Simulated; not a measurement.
# CuTe: structure and electronic properties, part 4 of 4

This session takes CuTe and sets out to find the equilibrium cell and repeat the electronic structure at other levels of theory.

DFT PBE+D3(BJ), scalar-relativistic, plane waves, PAW. Earlier steps stand in the parts before. Steps at another level of theory say so in their titles or inputs.

## Step 5: Level of theory: PBE0

Contents of input.yaml:

```yaml
crystal:
  lattice:
    - [3.1585498334, 0.0, 0.0]
    - [0.0, 3.973500443, 0.0]
    - [0.0, 0.0, 6.7942654543]
  atoms:
    - { symbol: Cu, position: [0.0, 0.5, 0.4574455083] }
    - { symbol: Cu, position: [0.5, 0.0, 0.5425544917] }
    - { symbol: Te, position: [0.0, 0.0, 0.2133304393] }
    - { symbol: Te, position: [0.5, 0.5, 0.7866695607] }
basis:
  ecutwfc: 420
kpoints:
  mp_grid: { grid: [8, 6, 4] }
  band_path:
    path:
      - [[0.0, 0.0, 0.0], [0.5, 0.0, 0.0], [0.5, 0.5, 0.0], [0.0, 0.5, 0.0], [0.0, 0.0, 0.0], [0.0, 0.0, 0.5], [0.5, 0.0, 0.5], [0.5, 0.5, 0.5], [0.0, 0.5, 0.5], [0.0, 0.0, 0.5]]
      - [[0.5, 0.0, 0.0], [0.5, 0.0, 0.5]]
      - [[0.0, 0.5, 0.0], [0.0, 0.5, 0.5]]
      - [[0.5, 0.5, 0.0], [0.5, 0.5, 0.5]]
    npoints: 4
hamiltonian:
  xc: pbe0
scf:
  occupations: { method: gaussian, width: 0.1 }
output:
  forces: true
  stress: true
  eigenvalues: true
  populations: true
  dos: { projected: true, de: 0.02 }
  bader: false
  write_density: true
  write_potential: true
  elf: true
  volumetric_format: npy
```

Launch:

```console
$ dft run input.yaml --threads 2 --pin off --max-ram 5120MiB --backend cpu --events-out ev --progress --plain --runs-dir out
```

Output:

```text
Warning: output.stress: scf.convergence.dr2_threshold = 1e-7 eV (the SCF's general default) is looser than the 4e-10 eV advised for a printed stress (1e-10 eV for each atom of the cell: 4). What an SCF threshold leaves in a stress goes as its square root, and in the free energy as the threshold itself, and one threshold admits the most on a small cell: of the crystals measured, under no hybrid functional and no lock of the moments, on runs that ended without the residual-converged pass, on stresses that held no estimate of that error, the worst erred by over 100 MPa in a component at 1e-7 eV an atom and by under 5 at 1e-10. Set scf.convergence.dr2_threshold to 4e-10 eV or tighter. The threshold is an SCF's pass mark: one that does not reach it within its budget of iterations ends unconverged, or closes short of it on a stop that the run arms, and scf.convergence.dr2_threshold's page says what that costs each kind of run
Warning: output.stress: scf.exx.energy_threshold = 1e-6 eV is looser than the 4e-8 eV advised for a stress under a hybrid functional (1e-8 eV for each atom of the cell: 4). Every SCF of the exchange loop can meet its threshold on dr2 while the loop round them stops early: no threshold on dr2 bounds what that leaves in the stress. Set scf.exx.energy_threshold to 4e-8 eV or tighter. The threshold is the loop's pass mark: a loop that does not reach it within its budget of cycles ends unconverged, and scf.exx.energy_threshold's page has the law
Warning: RAYON_NUM_THREADS=2 ignored (pool sized by the plan → 2); use --threads N
Engine: dft, aarch64-unknown-linux-gnu
Pseudopotentials: kind: paw
Pseudopotential: Cu, paw, valence charge 19, recommended cutoff 420 eV (normal), Cu.paw
Pseudopotential: Te, paw, valence charge 16, recommended cutoff 420 eV (normal), Te.paw
Functional definition: PBE0
  parameter a = 0.25
  parameter kappa = 0.804
  parameter beta = 0.06672455060314922
  exchange = (1 - a)*pbe_x(kappa = kappa, mu = beta*pi^2/3) + a*exact_x
  correlation = pbe_c(beta = beta)
Crystal: 4 atoms, lattice volume = 85.271 Å³
Basis set: ecut = 420 eV, 1693 PW (Γ), exchange–correlation on 48×54×96 points (8 copies of the dense FFT grid, shifted against one another)
Bands: 42, of which v1, the nominal top of the filled ones, is band 35 counted from 1 (34 counted from 0)
Symmetry: 8 space group operations
Space group: Pmmn (ITA 59), of the structure as read, at distance tolerance 4.4e-5 Å
k-points: 60 of 192
Non-local potential: Cu, projectors of the file, l = 0: 3, l = 1: 2, l = 2: 3, l = 3: 1
Non-local potential: Te, projectors of the file, l = 0: 2, l = 1: 2, l = 2: 2, l = 3: 2
PAW form: soft (Blöchl's): semilocal exchange-correlation on the pseudo side does not see the compensation charge
PAW frozen core: Cu, regenerated for the run's functional, and the local potential with it (the file was generated under x = pbe(κ = 0.804, μ = 0.2195149727645171), c = pbe(β = 0.06672455060314922))
PAW frozen core: Te, regenerated for the run's functional, and the local potential with it (the file was generated under x = pbe(κ = 0.804, μ = 0.2195149727645171), c = pbe(β = 0.06672455060314922))
PAW one-centre angular grid: Cu, 590 points (default); XC on 64 Gauss nodes
PAW one-centre angular grid: Te, 590 points (default); XC on 64 Gauss nodes
Initial density: superposition of atomic densities (neutral atoms: chi_scale 0, normalization atom), corrected by the library's trained network
Initial wavefunctions: pseudopotential atomic-orbital guess
Functional: x = pbe(κ = 0.804, μ = 0.2195149727645171), c = pbe(β = 0.06672455060314922), warm-up for x = 0.75 pbe(κ = 0.804, μ = 0.2195149727645171) + 0.25 exact, c = pbe(β = 0.06672455060314922)
SCF iter   1: F=—  HF=-27210.449919 eV  |F-HF|=—  |Δ(HF+E_count)|=         —  Δρ=1.93e-3  dr2=5.02e-3  ethr=1.77e-3  ⟨swp⟩=9.6  Hψ=10911  notcnv=1
preconditioner: auto → Kerker (q_TF=auto, 2.640 Å⁻¹)  [metal: Δε(μ)=0.016 eV  Ē_g=8.705 eV  σ=0.100 eV  W_gap=0.09  n_scr=24 (ndim 8)  ℏωp=23.4 eV  f_vac=0.042  D(μ)=1.78/eV (n_scr^D=10)]
SCF iter   2: F=—  HF=-27210.450742 eV  |F-HF|=—  |Δ(HF+E_count)|=   8.23e-4  Δρ=1.59e-3  dr2=2.21e-3  ethr=7.17e-6  ⟨swp⟩=4.1  Hψ=6395  notcnv=0  defer=20
SCF iter   3: F=—  HF=-27210.450908 eV  |F-HF|=—  |Δ(HF+E_count)|=   1.66e-4  Δρ=1.38e-3  dr2=2.39e-3  ethr=3.16e-6  ⟨swp⟩=3.9  Hψ=5584  notcnv=0  defer=7
iter 4 solved again at ethr=2.62e-7 eV; its pass at ethr=3.16e-6 eV (dr2=1.84e-4 eV) is discarded
SCF iter   4: F=—  HF=-27210.450623 eV  |F-HF|=—  |Δ(HF+E_count)|=   2.85e-4  Δρ=2.60e-4  dr2=1.69e-4  ethr=2.62e-7  ⟨swp⟩=3.2  Hψ=9995  notcnv=0  defer=3
SCF iter   5: F=—  HF=-27210.450620 eV  |F-HF|=—  |Δ(HF+E_count)|=   2.75e-6  Δρ=9.47e-5  dr2=1.88e-5  ethr=2.42e-7  ⟨swp⟩=2.9  Hψ=4799  notcnv=0  defer=3
SCF iter   6: F=—  HF=-27210.450621 eV  |F-HF|=—  |Δ(HF+E_count)|=   9.36e-7  Δρ=3.36e-5  dr2=1.27e-6  ethr=2.69e-8  ⟨swp⟩=3.1  Hψ=5328  notcnv=0  defer=3
SCF iter   7: F=—  HF=-27210.450621 eV  |F-HF|=—  |Δ(HF+E_count)|=   3.98e-7  Δρ=3.11e-5  dr2=6.87e-7  ethr=1.81e-9  ⟨swp⟩=3.1  Hψ=6121  notcnv=0  defer=3
SCF iter   8: F=—  HF=-27210.450621 eV  |F-HF|=—  |Δ(HF+E_count)|=   1.02e-8  Δρ=1.29e-5  dr2=1.10e-7  ethr=9.82e-10  ⟨swp⟩=2.5  Hψ=4668  notcnv=0  defer=3
SCF iter   9: F=—  HF=-27210.450621 eV  |F-HF|=—  |Δ(HF+E_count)|=   1.00e-8  Δρ=4.40e-6  dr2=1.13e-8  ethr=1.57e-10  ⟨swp⟩=3.5  Hψ=5684  notcnv=0  defer=2
[... 2 lines left out ...]
SCF 1 converged in 11 iterations: F = -27210.450621 eV  dr2 = 3.97e-10
Initial density: handed on by an earlier stage of this run
Initial wavefunctions: those handed on with the density
Functional: x = 0.75 pbe(κ = 0.804, μ = 0.2195149727645171) + 0.25 exact, c = pbe(β = 0.06672455060314922)
Frozen-core exchange: fock
[... 2 lines left out ...]
preconditioner: auto → Kerker (q_TF=auto, 2.640 Å⁻¹)  [metal: Δε(μ)=0.045 eV  Ē_g=11.493 eV  σ=0.100 eV  W_gap=0.24  n_scr=24 (ndim 8)  ℏωp=23.4 eV  f_vac=0.039  D(μ)=1.01/eV (n_scr^D=2)]
[... 9 lines left out ...]
SCF 2 converged in 10 iterations: F = -27215.950332 eV  dr2 = 7.08e-8
  Residual-converged pass: ⟨swp⟩=3.0  Hψ=6306  notcnv=0  max |occ|·‖R‖ = 6.6e-6 eV (tolerance 6.7e-6 eV)  dr2=7.09e-8  dr2_onsite=2.32e-8  max |Δocc| = 1.7e-10
hybrid outer 1: dexx = +3.392e-2 eV, tail = 2.91e-2 eV
Frozen-core exchange: fock
[... 1 line left out ...]
preconditioner: auto → none  [insulator: Δε(μ)=0.114 eV  Ē_g=11.146 eV  σ=0.100 eV  W_gap=0.54  n_scr=24 (ndim 8)  ℏωp=23.4 eV  f_vac=0.038  D(μ)=0.67/eV (n_scr^D=2)]
[... 5 lines left out ...]
SCF 3 stopped early in 6 iterations: F = -27215.992079 eV  dr2 = 1.53e-4
  Residual-converged pass: ⟨swp⟩=3.0  Hψ=4887  notcnv=0  max |occ|·‖R‖ = 6.7e-6 eV (tolerance 6.7e-6 eV)  dr2=1.53e-4  dr2_onsite=1.46e-6  max |Δocc| = 5.1e-11
hybrid outer 2: dexx = +2.625e-3 eV, tail = 8.40e-4 eV, Δε = 1.61e-1 eV (about 2.63e-2 eV left of the loop's levels), ΔF = 6.31e-2 eV/Å (tail 3.87e-2)
Frozen-core exchange: fock
[... 1 line left out ...]
preconditioner: auto → none  [insulator: Δε(μ)=0.208 eV  Ē_g=11.117 eV  σ=0.100 eV  W_gap=0.62  n_scr=24 (ndim 8)  ℏωp=23.4 eV  f_vac=0.038  D(μ)=0.47/eV (n_scr^D=2)]
[... 1 line left out ...]
SCF iter   3: F=—  HF=-27215.992443 eV  |F-HF|=—  |Δ(HF+E_count)|=   1.35e-3  Δρ=1.16e-4  dr2=8.65e-6  ethr=1.82e-10  ⟨swp⟩=5.1  Hψ=10208  notcnv=0  defer=3
SCF iter   4: F=—  HF=-27215.992442 eV  |F-HF|=—  |Δ(HF+E_count)|=   1.92e-6  Δρ=5.13e-6  dr2=3.03e-7  ethr=1.82e-10  ⟨swp⟩=4.8  Hψ=8925  notcnv=0
SCF iter   5: F=—  HF=-27215.992444 eV  |F-HF|=—  |Δ(HF+E_count)|=   2.36e-6  Δρ=1.09e-5  dr2=6.86e-8  ethr=1.83e-11  ⟨swp⟩=5.0  Hψ=8433  notcnv=0  defer=7
SCF iter   6: F=—  HF=-27215.992444 eV  |F-HF|=—  |Δ(HF+E_count)|=   1.72e-8  Δρ=1.25e-6  dr2=1.16e-8  ethr=1.83e-11  ⟨swp⟩=4.0  Hψ=6712  notcnv=0
SCF iter   7: F=—  HF=-27215.992444 eV  |F-HF|=—  |Δ(HF+E_count)|=  3.06e-10  Δρ=2.26e-7  dr2=1.03e-8  ethr=2.21e-12 (applied; sched 1.72e-12)  ⟨swp⟩=3.0  Hψ=5361  notcnv=0
Mixer restart at iter 7: flushing history
SCF iter   8: F=—  HF=-27215.992444 eV  |F-HF|=—  |Δ(HF+E_count)|=   5.71e-8  Δρ=1.87e-6  dr2=2.25e-9  ethr=2.90e-12 (applied; sched 1.00e-12)  ⟨swp⟩=4.5  Hψ=6989  notcnv=0
SCF iter   9: F=—  HF=-27215.992444 eV  |F-HF|=—  |Δ(HF+E_count)|=   3.30e-9  Δρ=1.97e-6  dr2=2.30e-9  ethr=2.76e-12 (applied; sched 1.00e-12)  ⟨swp⟩=4.0  Hψ=6718  notcnv=0
SCF iter  10: F=—  HF=-27215.992444 eV  |F-HF|=—  |Δ(HF+E_count)|=  3.17e-10  Δρ=1.40e-6  dr2=1.53e-9  ethr=2.71e-12 (applied; sched 1.00e-12)  ⟨swp⟩=4.0  Hψ=6601  notcnv=0
SCF iter  11: F=-27215.992444 eV  HF=-27215.992444 eV  |F-HF|=2.40e-10  |Δ(HF+E_count)|=  2.04e-10  Δρ=6.44e-7  dr2=2.58e-10  ethr=2.02e-12 (applied; sched 1.00e-12)  ⟨swp⟩=3.0  Hψ=4840  notcnv=0
SCF 4 converged in 11 iterations: F = -27215.992444 eV  dr2 = 2.58e-10
  Residual-converged pass: ⟨swp⟩=3.4  Hψ=6633  notcnv=0  max |occ|·‖R‖ = 2.7e-7 eV (tolerance 2.7e-7 eV)  dr2=2.46e-10  dr2_onsite=8.05e-11  max |Δocc| = 1.9e-14
hybrid outer 3: dexx = +3.376e-5 eV, tail = 2.70e-8 eV, Δε = 1.01e-1 eV (about 1.23e-3 eV left of the loop's levels), ΔF = 1.93e-3 eV/Å (tail 6.66e-4)
hybrid SCF converged: 3 outer / 27 inner (+11 warm-up), last move |dexx| = 3.38e-5 eV, tail = 2.70e-8 eV
Stability not checked: this state was not tested for a lower state beside it, because the functional holds exact exchange (a hybrid, or Hartree-Fock), whose exchange loop this test does not read (fock_operator; see scf.lower_state_search)
Free energy (F): -27215.992444 eV
Frozen-core exchange: fock
Harris-Foulkes:  -27215.992444 eV  (|F-HF|=2.40e-10)
Internal energy: -27215.990136 eV  (E = F + TS)
E sigma→0 (E₀):  -27215.991290 eV
Entropy (-TS):   -0.002308 eV (-0.577 meV/atom)
Fermi energy:    11.399915 eV
--- Per-component energies (eV) ---
  E_band       = -1544.624601
  E_kinetic    = 963.710904
  E_local      = -14788.977147  (includes V_loc(G=0)·N_el)
  E_nonlocal   = 188.773135
  E_hartree    = 7241.408853
  E_xc         = -328.857343
  E_vxc        = -337.967088  (∫ρ·V_xc dr)
  E_exx        = -337.653735  (= α·E_x^exact, valence–valence)
  E_paw        = -12442.899971  (= ΣΔE_a)
  E_vpaw       = -1377.674132  (= ΣTr[D̂ρ^β])
  E_aug_tail   = 0.000161  (compensation charges beyond the density's cutoff)
  E_ewald      = -7710.688400
  E_core_change = -0.806590  (= ΣΔE_core)
  E_smearing   = -0.002308  (= −TS)
  E_closure    = -0.000002  (closes the sum)
  Σ components = -27215.992444   (vs F -27215.992444, Δ=3.64e-12)
--- Forces (eV/Å), atoms counted from 1 ---
  atom   1  Cu     0.00000000    -0.00000000    -0.04938308
  atom   2  Cu    -0.00000000     0.00000000     0.04938308
  atom   3  Te     0.00000000     0.00000000     0.15592082
  atom   4  Te    -0.00000000    -0.00000000    -0.15592082
  max |Σ_I F_I| component: 0.00e0 eV/Å
--- Stress (GPa, compression-positive) ---
       -0.171994       0.000000      -0.000000
        0.000000       4.212177      -0.000000
       -0.000000      -0.000000       2.879920
  P = ⅓ Tr σ = 2.3067 GPa (23.067 kbar)
--- Band table (eV; the first three rows and the last of 60) ---
  k-point 0: bands = ["-107.1714", "-107.1629", "-63.0249", "-62.9919", "-62.9911", "-62.9652", "-62.9323", "-62.8974", "-28.6584", "-28.6580", "-28.5766", "-28.5737", "-28.5570", "-28.5560", "-28.4768", "-28.4712", "-28.4680", "-28.4666", "-3.5243", "-2.1904", "3.5381", "5.6447", "5.9262", "6.4040", "6.8333", "6.9198", "6.9288", "7.0777", "7.3861", "7.6077", "8.3020", "8.5183", "10.0637", "12.2068", "14.0878", "14.3956", "15.4300", "15.8408", "16.4214", "17.9169", "19.7661", "20.4884"]
  k-point 1: bands = ["-107.1713", "-107.1629", "-63.0249", "-62.9919", "-62.9911", "-62.9652", "-62.9323", "-62.8974", "-28.6584", "-28.6579", "-28.5765", "-28.5738", "-28.5570", "-28.5560", "-28.4768", "-28.4714", "-28.4680", "-28.4666", "-3.3730", "-2.4495", "4.0178", "5.5244", "5.8724", "6.4041", "6.6714", "6.9247", "7.1262", "7.1551", "7.3862", "7.6069", "8.3020", "8.7294", "9.1440", "11.6059", "14.2759", "15.1428", "15.5370", "15.7151", "17.1854", "17.2614", "19.8516", "20.8726"]
  k-point 2: bands = ["-107.1713", "-107.1629", "-63.0248", "-62.9918", "-62.9911", "-62.9651", "-62.9323", "-62.8974", "-28.6584", "-28.6579", "-28.5764", "-28.5738", "-28.5570", "-28.5560", "-28.4766", "-28.4714", "-28.4680", "-28.4666", "-2.9650", "-2.9567", "4.9187", "5.0117", "5.8268", "6.4041", "6.5712", "6.9207", "7.1681", "7.3863", "7.4787", "7.6062", "8.2021", "8.3021", "9.0715", "10.6864", "14.6211", "15.0861", "15.6440", "15.7921", "17.3613", "18.0961", "19.9495", "20.7009"]
  k-point 59: bands = ["-107.1669", "-107.1669", "-63.0030", "-63.0030", "-62.9909", "-62.9909", "-62.9109", "-62.9109", "-28.5984", "-28.5984", "-28.5811", "-28.5811", "-28.5788", "-28.5788", "-28.4734", "-28.4734", "-28.4611", "-28.4611", "-0.1180", "-0.1180", "4.7557", "4.7557", "6.2532", "6.2532", "6.6048", "6.6048", "6.8230", "6.8230", "7.2548", "7.2548", "7.7607", "7.7607", "8.6890", "8.6890", "9.0802", "9.0802", "16.2087", "16.2087", "16.6879", "16.6879", "18.0532", "18.0532"]
--- Löwdin populations: 4 sites ---
  site symbol       q [e]
     0     Cu     18.5626
     1     Cu     18.5626
     2     Te     16.2361
     3     Te     16.2361
  spilling = 0.005751 (of n_electrons = 70.000000)
Error: the pass "band path" is not served: it follows an SCF under a hybrid functional, so it would have to apply that functional's exchange operator directly, as a sum over orbital pairs, which on k-points of its own, be they those of the SCF's mesh, such a pass takes under an unscreened kernel only where the SCF fills whole bands under a gap, and this one does not: choose a screened hybrid (hamiltonian.xc: hse06, with scf.exx.singularity left out), or do without the pass (a density of states without output.dos.nscf_kmesh is summed over the SCF's own levels)
```

It took 2.9 min on 2 threads of Arm Neoverse V2, shared host; peak memory 4.4 GiB.

The run ended with an error.

## Step 6: Outcome

What follows sums up all 4 parts. Changes of volume or cell count from the first structure of part 1.

| quantity | value |
| --- | --- |
| relaxed cell | a = 3.159 Å, b = 3.974 Å, c = 6.794 Å, α = 90.00°, β = 90.00°, γ = 90.00° |
| space group (0.01 Å) | Pmmn (No. 59) |
| volume | 21.32 Å³/atom |

In words: The volume hardly moved (-0.3 %). The shape changed too: the edges of the input's cell moved by +1.9, -1.2, -1.0 %. Spin-orbit coupling is left out for Te.
